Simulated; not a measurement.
# CH₆S₂Si: one molecule under many settings

How do the results and run time of CH₆S₂Si respond when the settings are drawn wide?

Method: the settings change from run to run; program: unnamed code, Gaussian basis.

**1. The relaxed structure**

The structure was relaxed beforehand with PBE0-D4 in a triple-zeta def2 set.

SMILES `[SiH3]SCS`, 10 atoms, charge 0, spin multiplicity 1.

Atoms are counted from 1 here; the program's logs count them from 0.

Bond lengths: Si1–S2 2.138 Å, Si1–H5 1.486 Å, Si1–H6 1.485 Å, Si1–H7 1.482 Å, S2–C3 1.816 Å, C3–S4 1.802 Å, C3–H8 1.090 Å, C3–H9 1.091 Å, S4–H10 1.343 Å. Angles: S2–Si1–H5 109.6°, S2–Si1–H6 104.0°, S2–Si1–H7 113.7°, H5–Si1–H6 110.5°, H5–Si1–H7 109.8°, H6–Si1–H7 109.1°, Si1–S2–C3 100.2°, S2–C3–S4 116.6°, S2–C3–H8 106.0°, S2–C3–H9 109.9°, S4–C3–H8 110.8°, S4–C3–H9 105.2°, H8–C3–H9 108.2°, C3–S4–H10 96.4°.

**2. revPBE0/cc-pVTZ**

Set apart from the defaults: unrestricted orbitals, D4 dispersion.

The input, in.yaml:

```yaml
crystal:
  periodic: [false, false, false]
  atoms:
    - {symbol: Si, position_ang: [-1.136072, 1.120604, -0.428297]}
    - {symbol: S, position_ang: [-0.051185, 0.510372, 1.310450]}
    - {symbol: C, position_ang: [0.610653, -1.079657, 0.736032]}
    - {symbol: S, position_ang: [1.467285, -1.070401, -0.849152]}
    - {symbol: H, position_ang: [-1.882222, -0.038987, -0.981577]}
    - {symbol: H, position_ang: [-2.077394, 2.150816, 0.078665]}
    - {symbol: H, position_ang: [-0.283875, 1.718574, -1.483484]}
    - {symbol: H, position_ang: [1.268393, -1.435440, 1.528488]}
    - {symbol: H, position_ang: [-0.201474, -1.798494, 0.618457]}
    - {symbol: H, position_ang: [2.368989, -0.128587, -0.526682]}
basis:
  gaussian: {orbitals: cc-pVTZ}
magnetization: {spin_polarized: true, initial_magnetization: 0}
hamiltonian: {xc: {name: revPBE0}, dispersion: d4}
```

Started as:

```console
$ dft run in.yaml --threads 2 --pin off --events-out ev --progress --plain --max-ram 4352MiB
```

Output:

```text
Functional definition: revPBE0
  name "revPBE0"
  cite "Zhang & Yang, Phys. Rev. Lett. 80, 890 (1998) doi:10.1103/PhysRevLett.80.890"
  cite "Adamo & Barone, J. Chem. Phys. 110, 6158 (1999) doi:10.1063/1.478522"
  cite "Perdew, Burke & Ernzerhof, Phys. Rev. Lett. 77, 3865 (1996) doi:10.1103/PhysRevLett.77.3865"
  parameter a = 0.25
  parameter kappa = 1.245
  parameter beta = 0.06672455060314922
  exchange = (1 - a)*pbe_x(kappa = kappa, mu = beta*pi^2/3) + a*exact_x
  correlation = pbe_c(beta = beta)
1385 factors; their error is unknown
mean field evaluation 1: about -30677.5404 eV, gradient 2.2e1 eV
mean field evaluation 2: about -30675.9274 eV, gradient 2.7e1 eV
mean field evaluation 4: about -30679.7982 eV, gradient 6.6e-1 eV
mean field evaluation 8: about -30679.8532 eV, gradient 1.7e-1 eV
mean field evaluation 16: about -30679.8533 eV, gradient 3.4e-5 eV
mean field -30679.85330935 eV, -1127.4638135673 hartree, gradient 3.4e-5 eV, S^2 0.000000; 0 other end points of the search recorded, 0 dependent functions left out
reference -30679.85334744 eV, -1127.4638149671 hartree; 29, 29 occupied and 187, 187 virtual orbitals, 1385 factors
Total energy: -30680.49994061 eV, -1127.4875768276 hartree
```

Run time: 9.5 s. Hardware: 2 threads of Arm Neoverse V1, shared host; peak memory 0.77 GiB.

⟨S²⟩ 0.000.

**3. RPBE/STO-3G**

Options: multiplicity 3, atoms shaken by 0.03 Å.

The input, in.yaml:

```yaml
crystal:
  periodic: [false, false, false]
  atoms:
    - {symbol: Si, position_ang: [-1.191921, 1.125675, -0.425824]}
    - {symbol: S, position_ang: [-0.103795, 0.473486, 1.351561]}
    - {symbol: C, position_ang: [0.585275, -1.085398, 0.694892]}
    - {symbol: S, position_ang: [1.457923, -1.102057, -0.867594]}
    - {symbol: H, position_ang: [-1.936381, -0.050415, -0.998191]}
    - {symbol: H, position_ang: [-2.030933, 2.198312, 0.108454]}
    - {symbol: H, position_ang: [-0.296248, 1.761836, -1.507234]}
    - {symbol: H, position_ang: [1.332597, -1.434160, 1.573484]}
    - {symbol: H, position_ang: [-0.135130, -1.760628, 0.599434]}
    - {symbol: H, position_ang: [2.388544, -0.174582, -0.523229]}
basis:
  gaussian: {orbitals: STO-3G}
magnetization: {spin_polarized: true, initial_magnetization: 2}
hamiltonian: {xc: {name: RPBE}}
output: {forces: true}
```

The command is unchanged.

Output:

```text
Functional definition: RPBE
  name "RPBE"
  cite "Hammer, Hansen & Nørskov, Phys. Rev. B 59, 7413 (1999) doi:10.1103/PhysRevB.59.7413"
  cite "Perdew, Burke & Ernzerhof, Phys. Rev. Lett. 77, 3865 (1996) doi:10.1103/PhysRevLett.77.3865"
  parameter kappa = 0.804
  parameter beta = 0.06672455060314922
  exchange = rpbe_x(kappa = kappa, mu = beta*pi^2/3)
  correlation = pbe_c(beta = beta)
446 factors; integrals over basis functions are off by at most 3.0e-5 eV
mean field evaluation 1: about -30328.8766 eV, gradient 1.3e1 eV
mean field evaluation 2: about -30326.9101 eV, gradient 1.9e1 eV
mean field evaluation 4: about -30328.4851 eV, gradient 1.0e1 eV
mean field evaluation 8: about -30330.0974 eV, gradient 5.5e-3 eV
mean field evaluation 16: about -30326.8609 eV, gradient 3.7e0 eV
mean field evaluation 32: about -30328.8599 eV, gradient 3.1e0 eV
mean field -30330.09742150 eV, -1114.6105217618 hartree, gradient 1.9e-5 eV, S^2 2.001602; 5 other end points of the search recorded, 0 dependent functions left out
the calculation of the forces begins
reference -30330.09744271 eV, -1114.6105225411 hartree; 30, 28 occupied and 8, 10 virtual orbitals, 446 factors
Total energy: -30330.09744271 eV, -1114.6105225411 hartree
Atom 0 at    -1.191921     1.125675    -0.425824 Å, force     0.528719    -0.058359    -3.831366 eV/Å
Atom 1 at    -0.103795     0.473486     1.351561 Å, force     0.069296     2.263228     5.546281 eV/Å
Atom 2 at     0.585275    -1.085398     0.694892 Å, force     6.146031     1.682671     3.734946 eV/Å
Atom 3 at     1.457923    -1.102057    -0.867594 Å, force     0.833884    -1.593733    -4.292254 eV/Å
Atom 4 at    -1.936381    -0.050415    -0.998191 Å, force    -0.327200     0.963372    -0.086745 eV/Å
Atom 5 at    -2.030933     2.198312     0.108454 Å, force    -0.227395    -0.227567    -0.159892 eV/Å
Atom 6 at    -0.296248     1.761836    -1.507234 Å, force    -1.241313    -0.197420     0.458791 eV/Å
Atom 7 at     1.332597    -1.434160     1.573484 Å, force    -1.708289     0.516390    -1.905741 eV/Å
Atom 8 at    -0.135130    -1.760628     0.599434 Å, force    -4.560514    -4.327428    -0.354945 eV/Å
Atom 9 at     2.388544    -0.174582    -0.523229 Å, force     0.486781     0.978847     0.890926 eV/Å
Dipole moment:     0.131153    -0.108413     0.167122 e Å
```

Wall time 3.9 s (2 threads of Arm Neoverse V1, shared host).

Largest force 7.386 eV/Å, dipole 1.15 D, ⟨S²⟩ 2.002.

**4. B97/cc-pVTZ-DK**

Set apart from the defaults: charge +1, multiplicity 2, restricted open-shell orbitals, coordinates scaled by 0.92.

The input, in.yaml:

```yaml
crystal:
  periodic: [false, false, false]
  atoms:
    - {symbol: Si, position_ang: [-1.045186, 1.030956, -0.394034]}
    - {symbol: S, position_ang: [-0.047090, 0.469542, 1.205614]}
    - {symbol: C, position_ang: [0.561801, -0.993284, 0.677150]}
    - {symbol: S, position_ang: [1.349902, -0.984769, -0.781220]}
    - {symbol: H, position_ang: [-1.731644, -0.035868, -0.903051]}
    - {symbol: H, position_ang: [-1.911203, 1.978751, 0.072371]}
    - {symbol: H, position_ang: [-0.261165, 1.581088, -1.364805]}
    - {symbol: H, position_ang: [1.166922, -1.320605, 1.406209]}
    - {symbol: H, position_ang: [-0.185356, -1.654615, 0.568980]}
    - {symbol: H, position_ang: [2.179470, -0.118300, -0.484547]}
basis:
  gaussian: {orbitals: cc-pVTZ-DK}
total_charge: 1
magnetization: {spin_polarized: false, initial_magnetization: 1}
hamiltonian: {xc: {name: B97}}
output: {forces: true}
```

Same command.

Output:

```text
Functional definition: B97
  name "B97"
  cite "Becke, J. Chem. Phys. 107, 8554 (1997) doi:10.1063/1.475007"
  parameter cx = 0.1943
  parameter cx0 = 0.8094
  parameter cx1 = 0.5073
  parameter cx2 = 0.7481
  parameter css0 = 0.1737
  parameter css1 = 2.3487
  parameter css2 = -2.4868
  parameter cos0 = 0.9454
  parameter cos1 = 0.7471
  parameter cos2 = -4.5961
  exchange = spin_sum(e_x_unif_s*poly(b97_u_x, cx0, cx1, cx2)) + cx*exact_x
  correlation = spin_sum(e_c_pw_same_spin*poly(b97_u_same, css0, css1, css2))
      + integral(e_c_pw_opposite_spin*poly(b97_u_opposite, cos0, cos1, cos2))
1382 factors; their error is unknown
mean field evaluation 1: about -30737.7998 eV, gradient 6.1e1 eV
mean field evaluation 2: about -30728.4884 eV, gradient 8.0e1 eV
mean field evaluation 4: about -30744.0832 eV, gradient 2.3e1 eV
mean field evaluation 8: about -30746.1216 eV, gradient 3.4e-1 eV
mean field evaluation 16: about -30746.1486 eV, gradient 3.0e-3 eV
mean field evaluation 32: about -30746.0039 eV, gradient 5.5e0 eV
mean field -30746.14859045 eV, -1129.9001202109 hartree, gradient 1.9e-5 eV, S^2 0.750000; 3 other end points of the search recorded, 0 dependent functions left out
the calculation of the forces begins
reference -30746.14861649 eV, -1129.9001211678 hartree; 29, 28 occupied and 187, 188 virtual orbitals, 1382 factors
Total energy: -30746.14861649 eV, -1129.9001211678 hartree
Relativity: scalar
Atom 0 at    -1.045186     1.030956    -0.394034 Å, force    -1.913228     1.580214    -2.491605 eV/Å
Atom 1 at    -0.047090     0.469542     1.205614 Å, force     1.183258     2.328492     4.679557 eV/Å
Atom 2 at     0.561801    -0.993284     0.677150 Å, force     0.101361    -0.648367     0.615904 eV/Å
Atom 3 at     1.349902    -0.984769    -0.781220 Å, force    -0.402038    -2.323864    -4.694004 eV/Å
Atom 4 at    -1.731644    -0.035868    -0.903051 Å, force    -1.227398    -2.451280    -0.898348 eV/Å
Atom 5 at    -1.911203     1.978751     0.072371 Å, force    -1.685869     1.899603     1.101376 eV/Å
Atom 6 at    -0.261165     1.581088    -1.364805 Å, force     1.712250     1.171006    -1.860768 eV/Å
Atom 7 at     1.166922    -1.320605     1.406209 Å, force     2.274759    -1.596752     2.905010 eV/Å
Atom 8 at    -0.185356    -1.654615     0.568980 Å, force    -2.883714    -2.728822    -0.115512 eV/Å
Atom 9 at     2.179470    -0.118300    -0.484547 Å, force     2.840619     2.769770     0.758390 eV/Å
Dipole moment:     0.235810    -0.242363     0.104413 e Å
```

Wall time 32 s (2 threads of Arm Neoverse V1, shared host); peak memory 0.87 GiB.

Largest force 5.359 eV/Å.

**5. SVWN5/def2-TZVPD**

Options: atoms shaken by 0.08 Å, the search for lower states set to full.

The input, in.yaml:

```yaml
crystal:
  periodic: [false, false, false]
  atoms:
    - {symbol: Si, position_ang: [-1.218412, 1.050427, -0.411893]}
    - {symbol: S, position_ang: [-0.016084, 0.507927, 1.315994]}
    - {symbol: C, position_ang: [0.588055, -1.158747, 0.896341]}
    - {symbol: S, position_ang: [1.538918, -1.028670, -0.681555]}
    - {symbol: H, position_ang: [-1.927011, 0.136603, -0.982756]}
    - {symbol: H, position_ang: [-2.012652, 2.200316, 0.222289]}
    - {symbol: H, position_ang: [-0.221244, 1.764645, -1.519746]}
    - {symbol: H, position_ang: [1.301914, -1.354445, 1.464449]}
    - {symbol: H, position_ang: [-0.166151, -1.744436, 0.577649]}
    - {symbol: H, position_ang: [2.559769, -0.093313, -0.492664]}
basis:
  gaussian: {orbitals: def2-TZVPD}
hamiltonian: {xc: {name: SVWN5}}
scf: {lower_state_search: full}
```

Launched as before.

Output:

```text
Functional definition: SVWN5
  name "SVWN5"
  cite "Dirac, Proc. Camb. Phil. Soc. 26, 376 (1930) doi:10.1017/S0305004100016108"
  cite "Slater, Phys. Rev. 81, 385 (1951) doi:10.1103/PhysRev.81.385"
  cite "Vosko, Wilk & Nusair, Can. J. Phys. 58, 1200 (1980) doi:10.1139/p80-159"
  exchange = slater_x
  correlation = vwn5_c
1341 factors; their error is unknown
mean field evaluation 1: about -30558.1669 eV, gradient 5.9e1 eV
mean field evaluation 2: about -30540.8333 eV, gradient 9.3e1 eV
mean field evaluation 4: about -30566.2176 eV, gradient 5.8e0 eV
mean field evaluation 8: about -30566.3132 eV, gradient 2.4e-1 eV
mean field evaluation 16: about -30566.2896 eV, gradient 1.3e-4 eV
mean field -30566.28958454 eV, -1123.2904236566 hartree, gradient 2.6e-5 eV, S^2 0.000000; 0 other end points of the search recorded, 0 dependent functions left out
reference -30566.28965322 eV, -1123.2904261806 hartree; 29, 29 occupied and 197, 197 virtual orbitals, 1341 factors
Total energy: -30566.28965322 eV, -1123.2904261806 hartree
```

It took 2.7 s on 2 threads of Arm Neoverse V1, shared host; peak memory 0.31 GiB.

**6. PBE-QIDH/STO-3G**

This run has high accuracy, the search for lower states set to full.

The input, in.yaml:

```yaml
crystal:
  periodic: [false, false, false]
  atoms:
    - {symbol: Si, position_ang: [-1.136072, 1.120604, -0.428297]}
    - {symbol: S, position_ang: [-0.051185, 0.510372, 1.310450]}
    - {symbol: C, position_ang: [0.610653, -1.079657, 0.736032]}
    - {symbol: S, position_ang: [1.467285, -1.070401, -0.849152]}
    - {symbol: H, position_ang: [-1.882222, -0.038987, -0.981577]}
    - {symbol: H, position_ang: [-2.077394, 2.150816, 0.078665]}
    - {symbol: H, position_ang: [-0.283875, 1.718574, -1.483484]}
    - {symbol: H, position_ang: [1.268393, -1.435440, 1.528488]}
    - {symbol: H, position_ang: [-0.201474, -1.798494, 0.618457]}
    - {symbol: H, position_ang: [2.368989, -0.128587, -0.526682]}
basis:
  gaussian: {orbitals: STO-3G}
hamiltonian: {xc: {name: PBE-QIDH}}
accuracy: high
scf: {lower_state_search: full}
output: {forces: true}
```

Launched as before.

Output:

```text
Functional definition: PBE-QIDH
  name "PBE-QIDH"
  cite "Brémond, Sancho-García, Pérez-Jiménez & Adamo, J. Chem. Phys. 141, 031101 (2014) doi:10.1063/1.4890314"
  cite "Perdew, Burke & Ernzerhof, Phys. Rev. Lett. 77, 3865 (1996) doi:10.1103/PhysRevLett.77.3865"
  parameter a = 3^(-1/3)
  parameter c = 1/3
  exchange = (1 - a)*pbe_x + a*exact_x
  correlation = (1 - c)*pbe_c + c*(mp2_os + mp2_ss)
774 factors; integrals over basis functions are off by at most 1.4e-8 eV
mean field evaluation 1: about -30314.8627 eV, gradient 1.9e1 eV
mean field evaluation 2: about -30314.9213 eV, gradient 1.9e1 eV
mean field evaluation 4: about -30316.4266 eV, gradient 1.1e0 eV
mean field evaluation 8: about -30316.4306 eV, gradient 5.7e-3 eV
mean field evaluation 16: about -30316.4306 eV, gradient 1.2e-7 eV
mean field -30316.43060520 eV, -1114.1082755264 hartree, gradient 1.7e-8 eV, S^2 0.000000; 0 other end points of the search recorded, 0 dependent functions left out
16 core orbitals not correlated: weight in the atoms' cores, before any rotation towards them, 1.000 or more for the frozen orbitals, at most 0.000 for the correlated occupied ones
reference -30316.43060594 eV, -1114.1082755537 hartree; 13, 13 occupied and 9, 9 virtual orbitals, 774 factors
second order -4.51608272 eV of doubles, -0.00000000 eV of singles
the calculation of the forces begins
Total energy: -30317.93596685 eV, -1114.1635965467 hartree
Atom 0 at    -1.136072     1.120604    -0.428297 Å, force    -0.554592     0.149285    -0.193805 eV/Å
Atom 1 at    -0.051185     0.510372     1.310450 Å, force    -0.106101     0.226045    -0.245599 eV/Å
Atom 2 at     0.610653    -1.079657     0.736032 Å, force    -0.142518     0.668322    -0.188766 eV/Å
Atom 3 at     1.467285    -1.070401    -0.849152 Å, force     0.163970    -0.184262    -0.482133 eV/Å
Atom 4 at    -1.882222    -0.038987    -0.981577 Å, force     0.580139     1.048908     0.375213 eV/Å
Atom 5 at    -2.077394     2.150816     0.078665 Å, force     0.733514    -0.864356    -0.611185 eV/Å
Atom 6 at    -0.283875     1.718574    -1.483484 Å, force    -0.681609    -0.483490     0.828256 eV/Å
Atom 7 at     1.268393    -1.435440     1.528488 Å, force     0.138267    -0.235847     0.290441 eV/Å
Atom 8 at    -0.201474    -1.798494     0.618457 Å, force    -0.148661    -0.352454     0.070801 eV/Å
Atom 9 at     2.368989    -0.128587    -0.526682 Å, force     0.017591     0.027849     0.156776 eV/Å
Dipole moment:     0.002300     0.020676    -0.042431 e Å
```

Run time: 7 s. Hardware: 2 threads of Arm Neoverse V1, shared host.

Largest force 1.288 eV/Å, dipole 0.23 D.

**7. SVWN5/x2c-TZVPPall**

Set apart from the defaults: atoms shaken by 0.03 Å.

The input, in.yaml:

```yaml
crystal:
  periodic: [false, false, false]
  atoms:
    - {symbol: Si, position_ang: [-1.182191, 1.111625, -0.483655]}
    - {symbol: S, position_ang: [-0.053582, 0.467249, 1.360693]}
    - {symbol: C, position_ang: [0.614767, -1.111857, 0.731811]}
    - {symbol: S, position_ang: [1.451115, -1.089438, -0.849608]}
    - {symbol: H, position_ang: [-1.855500, -0.055578, -0.984693]}
    - {symbol: H, position_ang: [-2.113024, 2.100260, 0.131176]}
    - {symbol: H, position_ang: [-0.268410, 1.727519, -1.498791]}
    - {symbol: H, position_ang: [1.343401, -1.411798, 1.482817]}
    - {symbol: H, position_ang: [-0.210651, -1.702956, 0.590756]}
    - {symbol: H, position_ang: [2.391626, -0.141439, -0.532232]}
basis:
  gaussian: {orbitals: x2c-TZVPPall}
hamiltonian: {xc: {name: SVWN5}}
```

The command is unchanged.

Output:

```text
Functional definition: SVWN5
  name "SVWN5"
  cite "Dirac, Proc. Camb. Phil. Soc. 26, 376 (1930) doi:10.1017/S0305004100016108"
  cite "Slater, Phys. Rev. 81, 385 (1951) doi:10.1103/PhysRev.81.385"
  cite "Vosko, Wilk & Nusair, Can. J. Phys. 58, 1200 (1980) doi:10.1139/p80-159"
  exchange = slater_x
  correlation = vwn5_c
1420 factors; their error is unknown
mean field evaluation 1: about -30636.1530 eV, gradient 5.5e1 eV
mean field evaluation 2: about -30619.9056 eV, gradient 9.1e1 eV
mean field evaluation 4: about -30643.2783 eV, gradient 4.9e0 eV
mean field evaluation 8: about -30643.3367 eV, gradient 2.2e-1 eV
mean field evaluation 16: about -30643.3002 eV, gradient 1.3e-4 eV
mean field -30643.30021881 eV, -1126.1205122664 hartree, gradient 3.0e-5 eV, S^2 0.000000; 0 other end points of the search recorded, 0 dependent functions left out
reference -30643.30025806 eV, -1126.1205137089 hartree; 29, 29 occupied and 212, 212 virtual orbitals, 1420 factors
Total energy: -30643.30025806 eV, -1126.1205137089 hartree
Relativity: scalar
```

Wall time 2.3 s (2 threads of Arm Neoverse V1, shared host); peak memory 0.32 GiB.

**8. BLYP/cc-pVTZ**

This run has D3(BJ) dispersion, the search for lower states set to off.

The input, in.yaml:

```yaml
crystal:
  periodic: [false, false, false]
  atoms:
    - {symbol: Si, position_ang: [-1.136072, 1.120604, -0.428297]}
    - {symbol: S, position_ang: [-0.051185, 0.510372, 1.310450]}
    - {symbol: C, position_ang: [0.610653, -1.079657, 0.736032]}
    - {symbol: S, position_ang: [1.467285, -1.070401, -0.849152]}
    - {symbol: H, position_ang: [-1.882222, -0.038987, -0.981577]}
    - {symbol: H, position_ang: [-2.077394, 2.150816, 0.078665]}
    - {symbol: H, position_ang: [-0.283875, 1.718574, -1.483484]}
    - {symbol: H, position_ang: [1.268393, -1.435440, 1.528488]}
    - {symbol: H, position_ang: [-0.201474, -1.798494, 0.618457]}
    - {symbol: H, position_ang: [2.368989, -0.128587, -0.526682]}
basis:
  gaussian: {orbitals: cc-pVTZ}
hamiltonian: {xc: {name: BLYP}, dispersion: d3bj}
scf: {lower_state_search: off}
output: {forces: true}
```

Launched as before.

Output:

```text
Functional definition: BLYP
  name "BLYP"
  cite "Becke, Phys. Rev. A 38, 3098 (1988) doi:10.1103/PhysRevA.38.3098"
  cite "Lee, Yang & Parr, Phys. Rev. B 37, 785 (1988) doi:10.1103/PhysRevB.37.785"
  parameter beta = 0.0042
  parameter a = 0.04918
  parameter b = 0.132
  parameter c = 0.2533
  parameter d = 0.349
  exchange = b88_x(beta = beta)
  correlation = lyp_c(a = a, b = b, c = c, d = d)
these checks for a lower state are left out or cut short: stability, starts, cluster_reference, orbital_swaps, neighbouring_geometries, increment
1335 factors; their error is unknown
mean field evaluation 1: about -30677.8774 eV, gradient 5.0e1 eV
mean field evaluation 2: about -30665.2309 eV, gradient 8.1e1 eV
mean field evaluation 4: about -30684.0377 eV, gradient 3.5e0 eV
mean field evaluation 8: about -30684.0791 eV, gradient 1.3e-1 eV
mean field evaluation 16: about -30684.0214 eV, gradient 1.2e-4 eV
mean field -30684.02141877 eV, -1127.6169887632 hartree, gradient 5.2e-6 eV, S^2 0.000000; 0 other end points of the search recorded, 0 dependent functions left out
the calculation of the forces begins
reference -30684.02178168 eV, -1127.6170020998 hartree; 29, 29 occupied and 187, 187 virtual orbitals, 1335 factors
Total energy: -30684.66285604 eV, -1127.6405611480 hartree
Atom 0 at    -1.136072     1.120604    -0.428297 Å, force    -0.246002     0.169637    -0.320519 eV/Å
Atom 1 at    -0.051185     0.510372     1.310450 Å, force    -0.035471     0.500761     0.689668 eV/Å
Atom 2 at     0.610653    -1.079657     0.736032 Å, force    -0.047094    -0.497570     0.346568 eV/Å
Atom 3 at     1.467285    -1.070401    -0.849152 Å, force     0.204438    -0.300911    -0.764247 eV/Å
Atom 4 at    -1.882222    -0.038987    -0.981577 Å, force    -0.049499    -0.063647    -0.047838 eV/Å
Atom 5 at    -2.077394     2.150816     0.078665 Å, force    -0.063022     0.068106     0.024231 eV/Å
Atom 6 at    -0.283875     1.718574    -1.483484 Å, force     0.037010     0.035650    -0.073463 eV/Å
Atom 7 at     1.268393    -1.435440     1.528488 Å, force     0.055692    -0.043127     0.096719 eV/Å
Atom 8 at    -0.201474    -1.798494     0.618457 Å, force    -0.075781    -0.091799    -0.017016 eV/Å
Atom 9 at     2.368989    -0.128587    -0.526682 Å, force     0.219728     0.222899     0.065898 eV/Å
Dipole moment:     0.057726    -0.104341     0.025691 e Å
Checks for a lower state left out: stability, starts, cluster_reference, orbital_swaps, neighbouring_geometries, increment
```

Run time: 2.8 s. Hardware: 2 threads of Arm Neoverse V1, shared host; peak memory 0.27 GiB.

Largest force 0.853 eV/Å, dipole 0.59 D.

(Part 1 of 2 ends here.)
